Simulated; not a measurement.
# NiSb2: other elements on the same sites, part 2 of 3

The structure type of NiSb2 is kept and its elements are changed: Ni → Mg. Wanted are volume, gap and formation energy of each.

DFT r2SCAN, scalar-relativistic, plane waves, PAW. The steps go on from the part before.

### 4 A loose first relaxation (MgSb2)

input.yaml

```yaml
crystal:
  lattice:
    - [5.3521086574, 0.0, 0.0]
    - [0.0, 6.484679401, 0.0]
    - [0.0, 0.0, 3.9735351023]
  atoms:
    - { symbol: Mg, position: [0.0, 0.0, 0.0] }
    - { symbol: Mg, position: [0.5, 0.5, 0.5] }
    - { symbol: Sb, position: [0.2193483887, 0.3599388169, 0.0] }
    - { symbol: Sb, position: [0.7806516113, 0.6400611831, 0.0] }
    - { symbol: Sb, position: [0.7193483887, 0.1400611831, 0.5] }
    - { symbol: Sb, position: [0.2806516113, 0.8599388169, 0.5] }
basis:
  ecutwfc: 500
kpoints:
  mp_grid: { grid: [4, 4, 6] }
hamiltonian:
  xc: r2scan
scf:
  occupations: { method: gaussian, width: 0.1 }
output:
  forces: true
  stress: true
  eigenvalues: true
relax:
  adjacent_minimum: "off"
  f_tol: 0.05
  max_steps: 60
  cell: { stress_tol: 0.5 }
```

On the command line:

```bash
dft run input.yaml --threads 1 --pin off --max-ram 2560MiB --backend cpu --events-out ev --progress --plain --runs-dir out
```

The log of the run:

```text
Warning: RAYON_NUM_THREADS=1 ignored (pool sized by the plan → 1); use --threads N
Engine: dft, x86_64-unknown-linux-gnu
Pseudopotentials: kind: paw
Pseudopotential: Mg, paw, valence charge 10, recommended cutoff 500 eV (meta_gga), Mg.paw
Pseudopotential: Sb, paw, valence charge 15, recommended cutoff 500 eV (meta_gga), Sb.paw
Functional definition: r2SCAN
  parameter k0 = 0.174
  parameter k1 = 0.065
  parameter a1 = 4.9479
  exchange = r2scan_x(k0 = k0, k1 = k1, a1 = a1)
  correlation = r2scan_c
Crystal: 6 atoms, lattice volume = 137.908 Å³
Basis set: ecut = 500 eV, 3511 PW (Γ), exchange–correlation on 160×192×120 points (64 copies of the dense FFT grid, shifted against one another)
Bands: 48, of which v1, the nominal top of the filled ones, is band 40 counted from 1 (39 counted from 0)
Symmetry: 8 space group operations
Space group: Pnnm (ITA 58), of the structure as read, at distance tolerance 5.2e-5 Å
k-points: 36 of 96
Non-local potential: Mg, projectors of the file, l = 0: 3, l = 1: 2, l = 2: 1
Non-local potential: Sb, projectors of the file, l = 0: 2, l = 1: 2, l = 2: 2, l = 3: 2
PAW form: soft (Blöchl's): semilocal exchange-correlation on the pseudo side does not see the compensation charge
PAW frozen core: Mg, regenerated for the run's functional (the file was generated under x = pbe(κ = 0.804, μ = 0.2195149727645171), c = pbe(β = 0.06672455060314922))
PAW frozen core: Sb, regenerated for the run's functional (the file was generated under x = pbe(κ = 0.804, μ = 0.2195149727645171), c = pbe(β = 0.06672455060314922))
PAW one-centre angular grid: Mg, 302 points (default); XC on 224 Gauss nodes
PAW one-centre angular grid: Sb, 590 points (default); XC on 160 Gauss nodes
Initial density: superposition of atomic densities (neutral atoms: chi_scale 0, normalization atom), corrected by the library's trained network
Initial wavefunctions: pseudopotential atomic-orbital guess
Functional: x = r2scan, c = r2scan; τ floored in thin density (d = 2e-4 eV/Å³)
SCF iter   1: F=—  HF=-29846.855914 eV  |F-HF|=—  |Δ(HF+E_count)|=         —  Δρ=5.48e-3  dr2=1.49e-2  dr2_τ=9.25e-3  ethr=1.77e-3  ⟨swp⟩=10.1  Hψ=7830  notcnv=0  defer=3
preconditioner: auto → Kerker (q_TF=auto, 2.492 Å⁻¹)  [metal: Δε(μ)=0.095 eV  Ē_g=8.622 eV  σ=0.100 eV  W_gap=0.43  n_scr=34 (ndim 8)  ℏωp=15.5 eV  f_vac=0.000  D(μ)=2.36/eV (n_scr^D=10)]
SCF iter   2: F=—  HF=-29846.958318 eV  |F-HF|=—  |Δ(HF+E_count)|=   1.02e-1  Δρ=2.90e-3  dr2=5.46e-3  dr2_τ=1.41e-4  ethr=1.86e-5  ⟨swp⟩=2.0  Hψ=3638  notcnv=0  defer=106
SCF iter   3: F=—  HF=-29846.962210 eV  |F-HF|=—  |Δ(HF+E_count)|=   3.89e-3  Δρ=9.70e-4  dr2=1.25e-3  dr2_τ=2.87e-5  ethr=6.83e-6  ⟨swp⟩=2.0  Hψ=3061  notcnv=0  defer=106
SCF iter   4: F=—  HF=-29846.962686 eV  |F-HF|=—  |Δ(HF+E_count)|=   4.76e-4  Δρ=2.23e-4  dr2=1.34e-4  dr2_τ=9.02e-7  ethr=1.57e-6  ⟨swp⟩=2.0  Hψ=2053  notcnv=0  defer=106
SCF iter   5: F=—  HF=-29846.962703 eV  |F-HF|=—  |Δ(HF+E_count)|=   1.74e-5  Δρ=4.98e-5  dr2=4.87e-6  dr2_τ=9.83e-8  ethr=1.67e-7  ⟨swp⟩=2.0  Hψ=2650  notcnv=0  defer=106
SCF iter   6: F=—  HF=-29846.962707 eV  |F-HF|=—  |Δ(HF+E_count)|=   3.37e-6  Δρ=1.76e-5  dr2=3.09e-7  dr2_τ=8.04e-9  ethr=6.08e-9  ⟨swp⟩=2.0  Hψ=3048  notcnv=0  defer=106
SCF iter   7: F=-29846.962707 eV  HF=-29846.962707 eV  |F-HF|=2.95e-8  |Δ(HF+E_count)|=   3.89e-7  Δρ=6.25e-6  dr2=4.62e-8  dr2_τ=8.68e-10  ethr=1.25e-10  ⟨swp⟩=10.8  Hψ=8022  notcnv=0
SCF 1 converged in 7 iterations: F = -29846.962707 eV  dr2 = 4.62e-8
relax step   1: F+E_penalty+E_count = -29846.96270695 eV  Δ(F+E_penalty+E_count) = +0.000e0 eV  max|allowed force component| = 1.176e0 eV/Å  Δτ_max = 0.0000 Å  P = +16.661 GPa  Ω = 137.908 Å³  (7 SCF iters, dr2 threshold 1.00e-7 eV, accepted)
Crystal: 6 atoms, lattice volume = 153.902 Å³
Basis set: ecut = 500 eV, 3921 PW (Γ), exchange–correlation on 160×192×120 points (64 copies of the dense FFT grid, shifted against one another)
Initial density: handed on by an earlier stage of this run
Initial wavefunctions: those handed on with the density
iter 1 solved again at ethr=1.24e-4 eV; its pass at ethr=3.10e-3 eV (dr2=9.96e-2 eV) is discarded
SCF iter   1: F=—  HF=-29847.428750 eV  |F-HF|=—  |Δ(HF+E_count)|=         —  Δρ=5.59e-3  dr2=1.03e-1  dr2_τ=6.81e-1  ethr=1.24e-4  ⟨swp⟩=1.7  Hψ=9943  notcnv=0
preconditioner: auto → Kerker (q_TF=auto, 2.446 Å⁻¹)  [metal: Δε(μ)=0.052 eV  Ē_g=8.138 eV  σ=0.100 eV  W_gap=0.27  n_scr=38 (ndim 8)  ℏωp=14.7 eV  f_vac=0.001  D(μ)=2.43/eV (n_scr^D=10)]
SCF iter   2: F=—  HF=-29848.541156 eV  |F-HF|=—  |Δ(HF+E_count)|=    1.11e0  Δρ=3.93e-3  dr2=3.90e-2  dr2_τ=7.33e-4  ethr=1.24e-4  ⟨swp⟩=3.1  Hψ=3414  notcnv=0
SCF iter   3: F=—  HF=-29848.535612 eV  |F-HF|=—  |Δ(HF+E_count)|=   5.54e-3  Δρ=2.21e-3  dr2=1.56e-2  dr2_τ=5.86e-5  ethr=4.88e-5  ⟨swp⟩=1.0  Hψ=1754  notcnv=0
SCF iter   4: F=—  HF=-29848.532301 eV  |F-HF|=—  |Δ(HF+E_count)|=   3.31e-3  Δρ=5.37e-4  dr2=7.97e-4  dr2_τ=7.39e-6  ethr=1.95e-5  ⟨swp⟩=2.0  Hψ=2137  notcnv=0
SCF iter   5: F=—  HF=-29848.532354 eV  |F-HF|=—  |Δ(HF+E_count)|=   5.36e-5  Δρ=2.84e-4  dr2=1.73e-4  dr2_τ=2.96e-6  ethr=9.96e-7  ⟨swp⟩=2.2  Hψ=3026  notcnv=0
SCF iter   6: F=—  HF=-29848.532361 eV  |F-HF|=—  |Δ(HF+E_count)|=   6.97e-6  Δρ=9.55e-5  dr2=2.27e-5  dr2_τ=1.74e-7  ethr=2.16e-7  ⟨swp⟩=2.4  Hψ=2472  notcnv=0
SCF iter   7: F=—  HF=-29848.532362 eV  |F-HF|=—  |Δ(HF+E_count)|=   3.31e-7  Δρ=3.07e-5  dr2=2.53e-6  dr2_τ=1.10e-8  ethr=2.84e-8  ⟨swp⟩=2.5  Hψ=2905  notcnv=0
SCF iter   8: F=-29848.532361 eV  HF=-29848.532362 eV  |F-HF|=1.74e-7  |Δ(HF+E_count)|=   1.18e-7  Δρ=1.10e-5  dr2=2.69e-7  dr2_τ=1.46e-8  ethr=7.50e-10  ⟨swp⟩=7.8  Hψ=7615  notcnv=0
SCF 2 converged in 8 iterations: F = -29848.532361 eV  dr2 = 2.69e-7
relax step   2: F+E_penalty+E_count = -29848.53236148 eV  Δ(F+E_penalty+E_count) = -1.570e0 eV  max|allowed force component| = 7.325e-1 eV/Å  Δτ_max = 0.0878 Å  P = +6.857 GPa  Ω = 153.902 Å³  energy of the carried Pulay correction = -1.780e-3 eV  (8 SCF iters, dr2 threshold 6.00e-7 eV, accepted)
Crystal: 6 atoms, lattice volume = 162.135 Å³
Basis set: ecut = 500 eV, 4087 PW (Γ), exchange–correlation on 160×192×120 points (64 copies of the dense FFT grid, shifted against one another)
iter 1 solved again at ethr=2.58e-4 eV; its pass at ethr=3.10e-3 eV (dr2=2.07e-1 eV) is discarded
SCF iter   1: F=—  HF=-29846.801026 eV  |F-HF|=—  |Δ(HF+E_count)|=         —  Δρ=1.03e-2  dr2=2.15e-1  dr2_τ=2.56e0  ethr=2.58e-4  ⟨swp⟩=1.9  Hψ=9199  notcnv=0
preconditioner: auto → Kerker (q_TF=auto, 2.425 Å⁻¹)  [metal: Δε(μ)=0.067 eV  Ē_g=8.238 eV  σ=0.100 eV  W_gap=0.36  n_scr=38 (ndim 8)  ℏωp=14.3 eV  f_vac=0.000  D(μ)=2.50/eV (n_scr^D=10)]
SCF iter   2: F=—  HF=-29848.868065 eV  |F-HF|=—  |Δ(HF+E_count)|=    2.07e0  Δρ=7.45e-3  dr2=1.00e-1  dr2_τ=2.83e-3  ethr=2.58e-4  ⟨swp⟩=3.6  Hψ=3854  notcnv=0  defer=6
SCF iter   3: F=—  HF=-29848.860818 eV  |F-HF|=—  |Δ(HF+E_count)|=   7.25e-3  Δρ=4.48e-3  dr2=4.59e-2  dr2_τ=2.23e-4  ethr=1.25e-4  ⟨swp⟩=1.0  Hψ=2000  notcnv=0  defer=8
SCF iter   4: F=—  HF=-29848.853584 eV  |F-HF|=—  |Δ(HF+E_count)|=   7.23e-3  Δρ=8.16e-4  dr2=1.71e-3  dr2_τ=1.68e-5  ethr=5.73e-5  ⟨swp⟩=2.0  Hψ=2192  notcnv=0  defer=8
SCF iter   5: F=—  HF=-29848.853793 eV  |F-HF|=—  |Δ(HF+E_count)|=   2.09e-4  Δρ=3.57e-4  dr2=2.76e-4  dr2_τ=8.33e-6  ethr=2.13e-6  ⟨swp⟩=2.0  Hψ=2773  notcnv=0  defer=8
SCF iter   6: F=—  HF=-29848.853806 eV  |F-HF|=—  |Δ(HF+E_count)|=   1.24e-5  Δρ=1.49e-4  dr2=4.97e-5  dr2_τ=4.35e-7  ethr=3.45e-7  ⟨swp⟩=2.8  Hψ=3078  notcnv=0  defer=8
SCF iter   7: F=—  HF=-29848.853804 eV  |F-HF|=—  |Δ(HF+E_count)|=   1.68e-6  Δρ=3.90e-5  dr2=4.85e-6  dr2_τ=2.60e-8  ethr=6.22e-8  ⟨swp⟩=3.0  Hψ=2812  notcnv=0  defer=16
SCF iter   8: F=—  HF=-29848.853804 eV  |F-HF|=—  |Δ(HF+E_count)|=   2.14e-7  Δρ=1.57e-5  dr2=7.57e-7  dr2_τ=1.24e-8  ethr=6.07e-9  ⟨swp⟩=2.0  Hψ=2053  notcnv=0  defer=16
SCF iter   9: F=-29848.853804 eV  HF=-29848.853804 eV  |F-HF|=5.26e-8  |Δ(HF+E_count)|=   9.99e-8  Δρ=6.35e-6  dr2=1.12e-7  dr2_τ=2.82e-9  ethr=7.50e-10  ⟨swp⟩=10.2  Hψ=7861  notcnv=0
SCF 3 converged in 9 iterations: F = -29848.853804 eV  dr2 = 1.12e-7
relax step   3: F+E_penalty+E_count = -29848.85380362 eV  Δ(F+E_penalty+E_count) = -3.214e-1 eV  max|allowed force component| = 1.185e0 eV/Å  Δτ_max = 0.1990 Å  P = +6.836 GPa  Ω = 162.135 Å³  energy of the carried Pulay correction = -2.622e-3 eV  (9 SCF iters, dr2 threshold 6.00e-7 eV, accepted)
[... from here on, the SCF cycles and remarks between the steps are left out ...]
relax step   4: F+E_penalty+E_count = -29849.35553236 eV  Δ(F+E_penalty+E_count) = -5.017e-1 eV  max|allowed force component| = 1.985e-1 eV/Å  Δτ_max = 0.0787 Å  P = +1.112 GPa  Ω = 169.712 Å³  energy of the carried Pulay correction = -3.358e-3 eV  (8 SCF iters, dr2 threshold 6.00e-7 eV, accepted)
relax step   5: F+E_penalty+E_count = -29849.61061748 eV  Δ(F+E_penalty+E_count) = -2.551e-1 eV  max|allowed force component| = 2.024e-1 eV/Å  Δτ_max = 0.0850 Å  P = -0.868 GPa  Ω = 174.087 Å³  energy of the carried Pulay correction = -3.767e-3 eV  (8 SCF iters, dr2 threshold 6.00e-7 eV, accepted)
relax step   6: F+E_penalty+E_count = -29849.93779139 eV  Δ(F+E_penalty+E_count) = -3.272e-1 eV  max|allowed force component| = 1.500e-1 eV/Å  Δτ_max = 0.0382 Å  P = -1.376 GPa  Ω = 172.832 Å³  energy of the carried Pulay correction = -3.651e-3 eV  (6 SCF iters, dr2 threshold 6.00e-7 eV, accepted)
relax step   7: F+E_penalty+E_count = -29850.21727687 eV  Δ(F+E_penalty+E_count) = -2.795e-1 eV  max|allowed force component| = 1.562e-1 eV/Å  Δτ_max = 0.0094 Å  P = -0.638 GPa  Ω = 167.463 Å³  energy of the carried Pulay correction = -3.144e-3 eV  (7 SCF iters, dr2 threshold 6.00e-7 eV, accepted)
relax step   8: F+E_penalty+E_count = -29850.47073505 eV  Δ(F+E_penalty+E_count) = -2.535e-1 eV  max|allowed force component| = 8.354e-2 eV/Å  Δτ_max = 0.0067 Å  P = +0.405 GPa  Ω = 161.689 Å³  energy of the carried Pulay correction = -2.578e-3 eV  (7 SCF iters, dr2 threshold 6.00e-7 eV, accepted)
relax step   9: F+E_penalty+E_count = -29850.58425839 eV  Δ(F+E_penalty+E_count) = -1.135e-1 eV  max|allowed force component| = 8.119e-2 eV/Å  Δτ_max = 0.0124 Å  P = +1.503 GPa  Ω = 157.600 Å³  energy of the carried Pulay correction = -2.164e-3 eV  (6 SCF iters, dr2 threshold 6.00e-7 eV, accepted)
relax step  10: F+E_penalty+E_count = -29850.57805542 eV  Δ(F+E_penalty+E_count) = +6.203e-3 eV  max|allowed force component| = 3.241e-1 eV/Å  Δτ_max = 0.0330 Å  P = -0.396 GPa  Ω = 164.022 Å³  energy of the carried Pulay correction = -2.809e-3 eV  (7 SCF iters, dr2 threshold 6.00e-7 eV, rejected (line search))
relax step  11: F+E_penalty+E_count = -29850.60065534 eV  Δ(F+E_penalty+E_count) = -1.640e-2 eV  max|allowed force component| = 1.700e-1 eV/Å  Δτ_max = 0.0214 Å  P = -0.377 GPa  Ω = 162.047 Å³  energy of the carried Pulay correction = -2.613e-3 eV  (10 SCF iters, accepted)
relax step  12: F+E_penalty+E_count = -29850.61276733 eV  Δ(F+E_penalty+E_count) = -1.211e-2 eV  max|allowed force component| = 3.916e-2 eV/Å  Δτ_max = 0.0185 Å  P = +0.037 GPa  Ω = 161.313 Å³  energy of the carried Pulay correction = -2.540e-3 eV  (7 SCF iters, dr2 threshold 6.00e-7 eV, accepted)
Basis set: ecut = 500 eV, 4095 PW (Γ), exchange–correlation on 200×240×96 points (64 copies of the dense FFT grid, shifted against one another)
Initial wavefunctions: pseudopotential atomic-orbital guess (no wavefunctions were taken with the density)
iter 1 solved again at ethr=1.12e-7 eV; its pass at ethr=3.10e-3 eV (dr2=8.97e-5 eV) is discarded
SCF iter   1: F=—  HF=-29850.630004 eV  |F-HF|=—  |Δ(HF+E_count)|=         —  Δρ=2.56e-4  dr2=1.64e-5  dr2_τ=4.79e-5  ethr=1.12e-7  ⟨swp⟩=3.8  Hψ=12126  notcnv=0
preconditioner: auto → Kerker (q_TF=auto, 2.427 Å⁻¹)  [metal: Δε(μ)=0.057 eV  Ē_g=8.159 eV  σ=0.100 eV  W_gap=0.31  n_scr=38 (ndim 8)  ℏωp=14.3 eV  f_vac=0.000  D(μ)=0.97/eV (n_scr^D=4)]
SCF iter   2: F=—  HF=-29850.630235 eV  |F-HF|=—  |Δ(HF+E_count)|=   2.31e-4  Δρ=1.35e-4  dr2=4.52e-6  dr2_τ=3.99e-6  ethr=2.05e-8  ⟨swp⟩=2.0  Hψ=3172  notcnv=0
SCF iter   3: F=—  HF=-29850.630269 eV  |F-HF|=—  |Δ(HF+E_count)|=   3.41e-5  Δρ=2.14e-5  dr2=2.10e-7  dr2_τ=6.41e-8  ethr=5.65e-9  ⟨swp⟩=2.0  Hψ=3173  notcnv=0
SCF iter   4: F=—  HF=-29850.630270 eV  |F-HF|=—  |Δ(HF+E_count)|=   1.40e-6  Δρ=3.06e-6  dr2=2.13e-8  dr2_τ=6.09e-10  ethr=2.62e-10  ⟨swp⟩=2.0  Hψ=3175  notcnv=0
SCF iter   5: F=-29850.630270 eV  HF=-29850.630270 eV  |F-HF|=4.33e-10  |Δ(HF+E_count)|=   1.64e-8  Δρ=1.05e-6  dr2=3.86e-9  dr2_τ=4.21e-11  ethr=7.50e-12  ⟨swp⟩=6.8  Hψ=6985  notcnv=0
SCF 13 converged in 5 iterations: F = -29850.630270 eV  dr2 = 3.86e-9
relax step  13: F+E_penalty+E_count = -29850.63027019 eV  Δ(F+E_penalty+E_count) = -1.750e-2 eV  max|allowed force component| = 4.029e-2 eV/Å  Δτ_max = 0.0000 Å  P = +0.215 GPa  Ω = 161.313 Å³  stress off target by 2.54e-1 GPa  SCF on the basis re-selected at this cell (its energy is not comparable with the rows above)  (5 SCF iters)
basis re-selected at this cell: Δ(F+E_penalty+E_count) = -1.750e-2 eV, ΔP = +0.178 GPa vs the last step (what re-selecting the basis moved, of the pressure what is left beyond the Pulay correction that the steps carried, after the strain that the cell walked since its last selection, with what the two solves' SCF thresholds leave and, on support functions, any second-order correction that the steps lacked; it is no measure of the basis error at this ecutwfc). The dense FFT grid was sized anew with the basis: this SCF ran on 50×60×24 points, the steps before it on 40×48×30, so part of this shift can come from that change (see relax.cell in the input reference). This SCF's stress stands 2.54e-1 GPa from its target on what of the cell is left free (relax.cell.stress_tol is 5.00e-1 GPa) and its largest allowed force component is 4.03e-2 eV/Å (relax.f_tol is 5.00e-2 eV/Å): within both
SCF converged after 5 iterations
Free energy (F): -29850.630270 eV
Harris-Foulkes:  -29850.630270 eV  (|F-HF|=4.33e-10)
Internal energy: -29850.625421 eV  (E = F + TS)
E sigma→0 (E₀):  -29850.627846 eV
Entropy (-TS):   -0.004849 eV (-0.808 meV/atom)
Fermi energy:    8.984531 eV
--- Per-component energies (eV) ---
  E_band       = -1442.618200
  E_kinetic    = 976.738826
  E_local      = -9540.866592  (includes V_loc(G=0)·N_el)
  E_nonlocal   = 1644.972390
  E_hartree    = 4026.088957
  E_xc         = -563.317124
  E_vxc        = -488.822358  (∫ρ·V_xc dr)
  E_paw        = -19003.092030  (= ΣΔE_a)
  E_vpaw       = -2119.297746  (= ΣTr[D̂ρ^β])
  E_aug_tail   = -0.000005  (compensation charges beyond the density's cutoff)
  E_vtau       = 32.476574  (kinetic-family band-sum trace: ∫τ·v_τ [+ j·A + Jᵃ·Aᵃ] dr)
  E_ewald      = -7393.121574
  E_core_change = 1.971732  (= ΣΔE_core)
  E_smearing   = -0.004849  (= −TS)
  E_closure    = -0.000000  (closes the sum)
  Σ components = -29850.630270   (vs F -29850.630270, Δ=0.00e0)
--- Forces (eV/Å), atoms counted from 1 ---
  atom   1  Mg     0.00000000    -0.00000000     0.00000000
  atom   2  Mg    -0.00000000     0.00000000     0.00000000
  atom   3  Sb    -0.03219295    -0.04029341     0.00000000
  atom   4  Sb     0.03219295     0.04029341     0.00000000
  atom   5  Sb    -0.03219295     0.04029341     0.00000000
  atom   6  Sb     0.03219295    -0.04029341     0.00000000
  max |Σ_I F_I| component: 6.94e-18 eV/Å
--- Stress (GPa, compression-positive) ---
        0.254152       0.000000      -0.000000
        0.000000       0.177236       0.000000
       -0.000000       0.000000       0.213209
  P = ⅓ Tr σ = 0.2149 GPa (2.149 kbar)
--- Band table (eV; the first three rows and the last of 36) ---
  k-point 0: bands = ["-70.3406", "-70.3406", "-35.4439", "-35.4439", "-35.4349", "-35.4348", "-35.4335", "-35.4335", "-20.9632", "-20.9619", "-20.8616", "-20.8613", "-20.8346", "-20.8324", "-20.7790", "-20.7777", "-20.7132", "-20.7108", "-20.7039", "-20.6999", "-20.6876", "-20.6875", "-20.6837", "-20.6816", "-20.6525", "-20.6506", "-20.6172", "-20.6126", "-3.3305", "-2.1691", "-1.0844", "-0.6820", "3.5036", "4.8640", "4.8758", "4.9931", "5.2115", "8.1350", "10.7718", "11.0378", "11.4386", "12.0814", "12.3015", "13.4500", "13.8303", "14.1820", "14.5219", "15.5087"]
  k-point 1: bands = ["-70.3403", "-70.3403", "-35.4487", "-35.4487", "-35.4345", "-35.4344", "-35.4330", "-35.4330", "-20.9358", "-20.9345", "-20.8471", "-20.8452", "-20.8243", "-20.8241", "-20.7894", "-20.7883", "-20.7116", "-20.7096", "-20.6996", "-20.6995", "-20.6954", "-20.6939", "-20.6923", "-20.6893", "-20.6511", "-20.6495", "-20.6151", "-20.6111", "-2.9090", "-1.7742", "-0.6647", "-0.2687", "3.9387", "5.2313", "5.2597", "5.4055", "5.6151", "8.4404", "9.0051", "10.3091", "10.7450", "11.1529", "11.4004", "11.6092", "11.8429", "12.4554", "14.0343", "15.3124"]
  k-point 2: bands = ["-70.3398", "-70.3398", "-35.4582", "-35.4582", "-35.4336", "-35.4336", "-35.4320", "-35.4320", "-20.8878", "-20.8868", "-20.8716", "-20.8706", "-20.8102", "-20.8096", "-20.7515", "-20.7513", "-20.7236", "-20.7234", "-20.7187", "-20.7179", "-20.7077", "-20.7063", "-20.6637", "-20.6626", "-20.6465", "-20.6460", "-20.6093", "-20.6071", "-1.7008", "-0.7221", "0.5447", "0.9010", "5.0501", "5.4218", "5.6782", "6.3594", "6.5359", "6.5418", "7.0005", "7.3534", "7.4956", "8.7777", "11.5319", "11.7776", "11.9556", "13.0646", "13.2074", "13.2506"]
  k-point 35: bands = ["-70.3395", "-70.3395", "-35.4630", "-35.4630", "-35.4332", "-35.4332", "-35.4316", "-35.4316", "-20.8836", "-20.8836", "-20.8672", "-20.8672", "-20.8205", "-20.8205", "-20.7363", "-20.7363", "-20.7297", "-20.7297", "-20.7194", "-20.7194", "-20.7017", "-20.7017", "-20.6517", "-20.6517", "-20.6373", "-20.6373", "-20.6046", "-20.6046", "-0.1452", "-0.1452", "1.6438", "1.6438", "3.8730", "3.8730", "4.5907", "4.5907", "7.3886", "7.3886", "7.5869", "7.5869", "8.8311", "8.8311", "10.3556", "10.3556", "12.9291", "12.9291", "13.0031", "13.0031"]
--- Relaxed structure (12 steps of the walk, 11 accepted, 1 SCFs on fresh bases) ---
  F+E_penalty+E_count = -29850.63027019 eV   max|allowed force component| = 4.029e-2 eV/Å   (the final SCF, on the basis selected at the relaxed cell)
  cell:  # Å, volume = 161.3128 Å³
    - [6.6317161315698705, 0.0, 0.0]
    - [0.0, 7.695593037276369, 0.0]
    - [0.0, 0.0, 3.1608280754750933]
  atoms:
    - { symbol: Mg, position: [-1.0263788272804748e-18, 6.687776560354303e-19, 0.0] }
    - { symbol: Mg, position: [0.4999999999999999, 0.5, 0.4999999999999999] }
    - { symbol: Sb, position: [0.15190950048217158, 0.36666119083147497, 0.0] }
    - { symbol: Sb, position: [0.8480904995178282, 0.633338809168525, 0.0] }
    - { symbol: Sb, position: [0.6519095004821713, 0.13333880916852492, 0.4999999999999999] }
    - { symbol: Sb, position: [0.3480904995178284, 0.8666611908314749, 0.4999999999999999] }
```

Run time: 2.1 min. Hardware: 1 thread of AMD EPYC 9R45 (Zen 5), shared host; peak memory 0.91 GiB.

Relaxation path:

```csv
step,energy from step 1 (eV/cell),largest force component (eV/Å),pressure (GPa),volume (Å³)
1,0.0000,1.1755,16.66,137.91
2,-1.5697,0.7325,6.86,153.90
3,-1.8911,1.1852,6.84,162.14
4,-2.3928,0.1985,1.11,169.71
5,-2.6479,0.2024,-0.87,174.09
6,-2.9751,0.1500,-1.38,172.83
7,-3.2546,0.1562,-0.64,167.46
8,-3.5080,0.0835,0.41,161.69
9,-3.6216,0.0812,1.50,157.60
10,-3.6153,0.3241,-0.40,164.02
11,-3.6379,0.1700,-0.38,162.05
12,-3.6501,0.0392,0.04,161.31
13,-3.6676,0.0403,0.21,161.31
```

Step 1 is the start. Step 13 repeats the geometry before it on a plane-wave basis chosen anew for that cell, so its energy need not be comparable with the rows above. Step 10 was tried and not accepted.

|  | before | after | change |
| --- | --- | --- | --- |
| a (Å) | 5.352 | 6.632 | +23.9 % |
| b (Å) | 6.485 | 7.696 | +18.7 % |
| c (Å) | 3.974 | 3.161 | -20.5 % |
| volume (Å³/atom) | 22.98 | 26.89 | +17.0 % |
| shortest distance (Å) | 2.613 | 2.876 | +10.1 % |
| space group (0.01 Å) | Pnnm | Pnnm | same |

The run keeps the 8 symmetry operations of the start, so it could not have lowered the symmetry.

[end of part 2 of 3]
